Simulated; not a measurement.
# C2H7Cl2InO: single points with varied inputs

How do the results and run time of C2H7Cl2InO respond when the settings are drawn wide?

The runs use an electronic-structure code, Gaussian basis; the settings change from run to run.

### Step 1. The geometry

An earlier PBE0-D4 in a triple-zeta def2 set relaxation fixed the geometry. In takes a core potential in def2 sets; no spin-orbit term is included.

13 atoms, charge 0, spin multiplicity 1.

Atoms are counted from 1 here; the program's logs count them from 0.

Bond lengths: C1–O2 1.431 Å, C1–H7 1.091 Å, C1–H8 1.091 Å, C1–H9 1.088 Å, O2–In3 2.318 Å, O2–H10 0.968 Å, In3–C4 2.127 Å, In3–Cl5 2.372 Å, In3–Cl6 2.349 Å, C4–H11 1.089 Å, C4–H12 1.090 Å, C4–H13 1.089 Å. Angles: O2–C1–H7 111.1°, O2–C1–H8 109.6°, O2–C1–H9 106.9°, H7–C1–H8 110.8°, H7–C1–H9 109.0°, H8–C1–H9 109.3°, C1–O2–In3 123.3°, C1–O2–H10 110.1°, In3–O2–H10 98.4°, O2–In3–C4 108.3°, O2–In3–Cl5 83.2°, O2–In3–Cl6 95.4°, C4–In3–Cl5 122.4°, C4–In3–Cl6 123.6°, Cl5–In3–Cl6 110.4°, In3–C4–H11 109.6°, In3–C4–H12 109.4°, In3–C4–H13 109.1° and more.

### Step 2. wB97X/def2-mTZVP

Contents of in.yaml:

```yaml
crystal:
  periodic: [false, false, false]
  atoms:
    - {symbol: C, position_ang: [1.386586, 0.383856, 1.717646]}
    - {symbol: O, position_ang: [1.206086, -0.021199, 0.356799]}
    - {symbol: In, position_ang: [-0.687030, 0.483212, -0.882149]}
    - {symbol: C, position_ang: [-1.721600, -1.330786, -1.286954]}
    - {symbol: Cl, position_ang: [0.892255, 1.410968, -2.389086]}
    - {symbol: Cl, position_ang: [-1.483719, 2.131627, 0.589358]}
    - {symbol: H, position_ang: [1.244002, 1.459624, 1.829441]}
    - {symbol: H, position_ang: [2.379898, 0.087967, 2.058737]}
    - {symbol: H, position_ang: [0.633773, -0.136497, 2.305945]}
    - {symbol: H, position_ang: [1.863180, 0.410193, -0.207965]}
    - {symbol: H, position_ang: [-2.249360, -1.657795, -0.392034]}
    - {symbol: H, position_ang: [-2.439633, -1.165741, -2.089687]}
    - {symbol: H, position_ang: [-1.004036, -2.090130, -1.595251]}
basis:
  gaussian: {orbitals: def2-mTZVP}
hamiltonian: {xc: {name: wB97X}}
output: {forces: true}
```

The run is started by

```
$ dft run in.yaml --threads 4 --pin off --events-out ev --progress --plain --max-ram 11315MiB
```

Output, shortened:

```text
Functional definition: wB97X
  name "wB97X"
  cite "Chai & Head-Gordon, J. Chem. Phys. 128, 084106 (2008) doi:10.1063/1.2834918"
  cite "Becke, J. Chem. Phys. 107, 8554 (1997) doi:10.1063/1.475007"
[...]
  # The coefficients of nought are those of the uniform gas.
[...]
      + exact_x_lr(omega)
[...]
      + integral(e_c_pw_opposite_spin*poly(b97_u_opposite, 1, cos1, cos2, cos3, cos4))
1623 factors; integrals over basis functions are off by at most 1.1e-3 eV
459 factors; integrals over basis functions are off by at most 8.5e-6 eV
[...]
mean field -34459.63397086 eV, -1266.3681908503 hartree, gradient 3.5e-5 eV, S^2 0.000000; 0 other end points of the search recorded, 0 dependent functions left out
[...]
reference -34459.63392108 eV, -1266.3681890208 hartree; 41, 41 occupied and 122, 122 virtual orbitals, 1623 factors
Total energy: -34459.63392108 eV, -1266.3681890208 hartree
Atom 0 at     1.386586     0.383856     1.717646 Å, force     0.043746     0.070502     0.252856 eV/Å
Atom 1 at     1.206086    -0.021199     0.356799 Å, force    -0.067867    -0.096228    -0.218651 eV/Å
Atom 2 at    -0.687030     0.483212    -0.882149 Å, force    -0.083668    -0.135737    -0.007222 eV/Å
Atom 3 at    -1.721600    -1.330786    -1.286954 Å, force     0.041744     0.111111     0.013355 eV/Å
Atom 4 at     0.892255     1.410968    -2.389086 Å, force     0.085602     0.067468    -0.110671 eV/Å
Atom 5 at    -1.483719     2.131627     0.589358 Å, force    -0.051115     0.113967     0.103673 eV/Å
Atom 6 at     1.244002     1.459624     1.829441 Å, force     0.006415    -0.030118    -0.008512 eV/Å
Atom 7 at     2.379898     0.087967     2.058737 Å, force    -0.038620     0.017297    -0.008636 eV/Å
Atom 8 at     0.633773    -0.136497     2.305945 Å, force     0.015135     0.015990    -0.009997 eV/Å
Atom 9 at     1.863180     0.410193    -0.207965 Å, force     0.128898     0.020045     0.024518 eV/Å
Atom 10 at    -2.249360    -1.657795    -0.392034 Å, force    -0.008290    -0.050466    -0.065386 eV/Å
Atom 11 at    -2.439633    -1.165741    -2.089687 Å, force     0.003532    -0.079818     0.030465 eV/Å
Atom 12 at    -1.004036    -2.090130    -1.595251 Å, force    -0.075511    -0.024012     0.004209 eV/Å
Dipole moment:     0.323828    -0.690751     0.481918 e Å
```

Wall time 16 s (4 threads of Intel Xeon Platinum 8259CL at 2.50GHz, shared host); peak memory 0.69 GiB.

Largest force 0.266 eV/Å, dipole 4.33 D.

### Step 3. wPBEh/def2-mTZVPP

Set apart from the defaults: multiplicity 3.

in.yaml, as its differences from that of step 2:

```diff
@@ -17,4 +17,5 @@
 basis:
-  gaussian: {orbitals: def2-mTZVP}
-hamiltonian: {xc: {name: wB97X}}
+  gaussian: {orbitals: def2-mTZVPP}
+magnetization: {spin_polarized: true, initial_magnetization: 2}
+hamiltonian: {xc: {name: wPBEh}}
 output: {forces: true}
```

The command is unchanged.

Output, shortened:

```text
Functional definition: wPBEh
  name "wPBEh"
  cite "Heyd, Scuseria & Ernzerhof, J. Chem. Phys. 118, 8207 (2003) doi:10.1063/1.1564060"
  cite "Krukau, Vydrov, Izmaylov & Scuseria, J. Chem. Phys. 125, 224106 (2006) doi:10.1063/1.2404663"
  cite "Heyd & Scuseria, J. Chem. Phys. 120, 7274 (2004) doi:10.1063/1.1668634"
  cite "Ernzerhof & Perdew, J. Chem. Phys. 109, 3313 (1998) doi:10.1063/1.476928"
  cite "Perdew, Burke & Ernzerhof, Phys. Rev. Lett. 77, 3865 (1996) doi:10.1103/PhysRevLett.77.3865"
  parent pbe
[...]
1825 factors; integrals over basis functions are off by at most 1.2e-3 eV
119 factors; integrals over basis functions are off by at most 2.9e-7 eV
[...]
mean field -34442.84968169 eV, -1265.7513796000 hartree, gradient 2.4e-5 eV, S^2 2.007007; 7 other end points of the search recorded, 0 dependent functions left out
[...]
Atom 3 at    -1.721600    -1.330786    -1.286954 Å, force    -2.276109    -4.428434    -0.816186 eV/Å
Atom 4 at     0.892255     1.410968    -2.389086 Å, force     1.453559     0.382303    -1.342531 eV/Å
Atom 5 at    -1.483719     2.131627     0.589358 Å, force    -0.922872     1.279332     1.658242 eV/Å
Atom 6 at     1.244002     1.459624     1.829441 Å, force    -0.002808     0.024837     0.001313 eV/Å
Atom 7 at     2.379898     0.087967     2.058737 Å, force     0.013177     0.002362     0.037851 eV/Å
Atom 8 at     0.633773    -0.136497     2.305945 Å, force    -0.022051    -0.007753     0.015737 eV/Å
Atom 9 at     1.863180     0.410193    -0.207965 Å, force     0.045222     0.024344    -0.026649 eV/Å
Atom 10 at    -2.249360    -1.657795    -0.392034 Å, force     0.084204     0.331986     0.397736 eV/Å
Atom 11 at    -2.439633    -1.165741    -2.089687 Å, force     0.103127     0.599437    -0.097018 eV/Å
Atom 12 at    -1.004036    -2.090130    -1.595251 Å, force     0.505686     0.159460     0.004350 eV/Å
Dipole moment:     0.274608    -0.814082     0.494332 e Å
```

Wall time 41 s (4 threads of Intel Xeon Platinum 8259CL at 2.50GHz, shared host); peak memory 1.1 GiB.

Largest force 5.046 eV/Å, dipole 4.76 D, ⟨S²⟩ 2.007.

### Step 4. RPBE/def2-TZVP

This run has high accuracy.

in.yaml, as its differences from that of step 3:

```diff
@@ -17,5 +17,5 @@
 basis:
-  gaussian: {orbitals: def2-mTZVPP}
-magnetization: {spin_polarized: true, initial_magnetization: 2}
-hamiltonian: {xc: {name: wPBEh}}
+  gaussian: {orbitals: def2-TZVP}
+hamiltonian: {xc: {name: RPBE}}
+accuracy: high
 output: {forces: true}
```

Launched as before.

Output, shortened:

```text
Functional definition: RPBE
  name "RPBE"
  cite "Hammer, Hansen & Nørskov, Phys. Rev. B 59, 7413 (1999) doi:10.1103/PhysRevB.59.7413"
  cite "Perdew, Burke & Ernzerhof, Phys. Rev. Lett. 77, 3865 (1996) doi:10.1103/PhysRevLett.77.3865"
[...]
4817 factors; integrals over basis functions are off by at most 3.3e-8 eV
[...]
mean field -34459.41913984 eV, -1266.3602959559 hartree, gradient 5.7e-8 eV, S^2 0.000000; 0 other end points of the search recorded, 0 dependent functions left out
[...]
reference -34459.41914649 eV, -1266.3602962004 hartree; 41, 41 occupied and 218, 218 virtual orbitals, 4817 factors
Total energy: -34459.41914649 eV, -1266.3602962004 hartree
Atom 0 at     1.386586     0.383856     1.717646 Å, force     0.113188     0.153153     0.432627 eV/Å
Atom 1 at     1.206086    -0.021199     0.356799 Å, force    -0.155687    -0.621376    -0.207049 eV/Å
[...]
Atom 3 at    -1.721600    -1.330786    -1.286954 Å, force    -0.098353    -0.180480    -0.037755 eV/Å
Atom 4 at     0.892255     1.410968    -2.389086 Å, force     0.321494     0.206690    -0.378567 eV/Å
Atom 5 at    -1.483719     2.131627     0.589358 Å, force    -0.248512     0.386714     0.300612 eV/Å
Atom 6 at     1.244002     1.459624     1.829441 Å, force    -0.013280     0.276844     0.085241 eV/Å
Atom 7 at     2.379898     0.087967     2.058737 Å, force     0.274900    -0.073344     0.124172 eV/Å
Atom 8 at     0.633773    -0.136497     2.305945 Å, force    -0.184279    -0.134246     0.172563 eV/Å
Atom 9 at     1.863180     0.410193    -0.207965 Å, force     0.366586     0.248253    -0.297740 eV/Å
Atom 10 at    -2.249360    -1.657795    -0.392034 Å, force    -0.135574    -0.087229     0.220746 eV/Å
Atom 11 at    -2.439633    -1.165741    -2.089687 Å, force    -0.180504     0.038619    -0.199733 eV/Å
Atom 12 at    -1.004036    -2.090130    -1.595251 Å, force     0.173053    -0.196765    -0.079397 eV/Å
Dipole moment:     0.310912    -0.649434     0.442846 e Å
```

It took 33 s on 4 threads of Intel Xeon Platinum 8259CL at 2.50GHz, shared host; peak memory 1.9 GiB.

Largest force 0.673 eV/Å, dipole 4.06 D.

### Step 5. r2SCAN0/def2-mTZVPP

This run has unrestricted orbitals, D3(BJ) with three-body dispersion.

in.yaml, as its differences from that of step 4:

```diff
@@ -17,5 +17,4 @@
 basis:
-  gaussian: {orbitals: def2-TZVP}
-hamiltonian: {xc: {name: RPBE}}
-accuracy: high
-output: {forces: true}
+  gaussian: {orbitals: def2-mTZVPP}
+magnetization: {spin_polarized: true, initial_magnetization: 0}
+hamiltonian: {xc: {name: r2SCAN0}, dispersion: d3bjatm}
```

Same command.

Output, shortened:

```text
Functional definition: r2SCAN0
  name "r2SCAN0"
  cite "Bursch, Neugebauer, Ehlert & Grimme, J. Chem. Phys. 156, 134105 (2022) doi:10.1063/5.0086040"
  cite "Furness, Kaplan, Ning, Perdew & Sun, J. Phys. Chem. Lett. 11, 8208 (2020) doi:10.1021/acs.jpclett.0c02405"
  cite "Furness, Kaplan, Ning, Perdew & Sun, J. Phys. Chem. Lett. 11, 9248 (2020) doi:10.1021/acs.jpclett.0c03077"
  parent r2scan
[...]
1825 factors; integrals over basis functions are off by at most 1.2e-3 eV
[...]
mean field -34456.38812581 eV, -1266.2489082450 hartree, gradient 3.2e-5 eV, S^2 0.000000; 0 other end points of the search recorded, 0 dependent functions left out
reference -34456.38814192 eV, -1266.2489088367 hartree; 41, 41 occupied and 146, 146 virtual orbitals, 1825 factors
Total energy: -34456.50636051 eV, -1266.2532532901 hartree
```

It took 15 s on 4 threads of Intel Xeon Platinum 8259CL at 2.50GHz, shared host; peak memory 0.95 GiB.

⟨S²⟩ 0.000.

### Step 6. MP2/def2-SVPD

Options: correlated electrons set to outside_noble_gas, the search for lower states set to full.

in.yaml, as its differences from that of step 5:

```diff
@@ -17,4 +17,6 @@
 basis:
-  gaussian: {orbitals: def2-mTZVPP}
-magnetization: {spin_polarized: true, initial_magnetization: 0}
-hamiltonian: {xc: {name: r2SCAN0}, dispersion: d3bjatm}
+  gaussian: {orbitals: def2-SVPD}
+hamiltonian: {xc: {name: HF}}
+correlation: {method: mp2, electrons: outside_noble_gas}
+scf: {lower_state_search: full}
+output: {forces: true}
```

Same command.

Output, shortened:

```text
Functional definition: HF
  name "HF"
  cite "Fock, Z. Phys. 61, 126 (1930) doi:10.1007/BF01340294"
  parent pbe
[...]
2094 factors; integrals over basis functions are off by at most 1.1e-3 eV
[...]
mean field -34357.79383626 eV, -1262.6256349334 hartree, gradient 4.1e-6 eV, S^2 0.000000; 0 other end points of the search recorded, 0 dependent functions left out
22 core orbitals not correlated, not the lowest: weight in the atoms' cores, before any rotation towards them, 0.656 or more for the frozen orbitals, at most 0.339 for the correlated occupied ones
reference -34357.79383626 eV, -1262.6256349334 hartree; 19, 19 occupied and 164, 164 virtual orbitals, 2094 factors
second order -23.44797739 eV of doubles, -0.00000000 eV of singles
[...]
Total energy: -34381.24181365 eV, -1263.4873322088 hartree
[...]
Atom 3 at    -1.721600    -1.330786    -1.286954 Å, force    -0.052063    -0.046967    -0.010000 eV/Å
Atom 4 at     0.892255     1.410968    -2.389086 Å, force     0.469022     0.251603    -0.442916 eV/Å
Atom 5 at    -1.483719     2.131627     0.589358 Å, force    -0.264876     0.531400     0.506452 eV/Å
Atom 6 at     1.244002     1.459624     1.829441 Å, force    -0.017750     0.199803     0.000396 eV/Å
Atom 7 at     2.379898     0.087967     2.058737 Å, force     0.172694    -0.049740     0.053688 eV/Å
Atom 8 at     0.633773    -0.136497     2.305945 Å, force    -0.156782    -0.106414     0.095772 eV/Å
Atom 9 at     1.863180     0.410193    -0.207965 Å, force     0.229588     0.066722    -0.136060 eV/Å
Atom 10 at    -2.249360    -1.657795    -0.392034 Å, force    -0.173777    -0.154006     0.222567 eV/Å
Atom 11 at    -2.439633    -1.165741    -2.089687 Å, force    -0.226407    -0.030586    -0.225667 eV/Å
Atom 12 at    -1.004036    -2.090130    -1.595251 Å, force     0.159174    -0.259175    -0.098074 eV/Å
Dipole moment:     0.339039    -0.641183     0.486264 e Å
```

It took 22 s on 4 threads of Intel Xeon Platinum 8259CL at 2.50GHz, shared host; peak memory 0.79 GiB.

Largest force 0.780 eV/Å, dipole 4.19 D.

(Continued in part 2 of 2.)
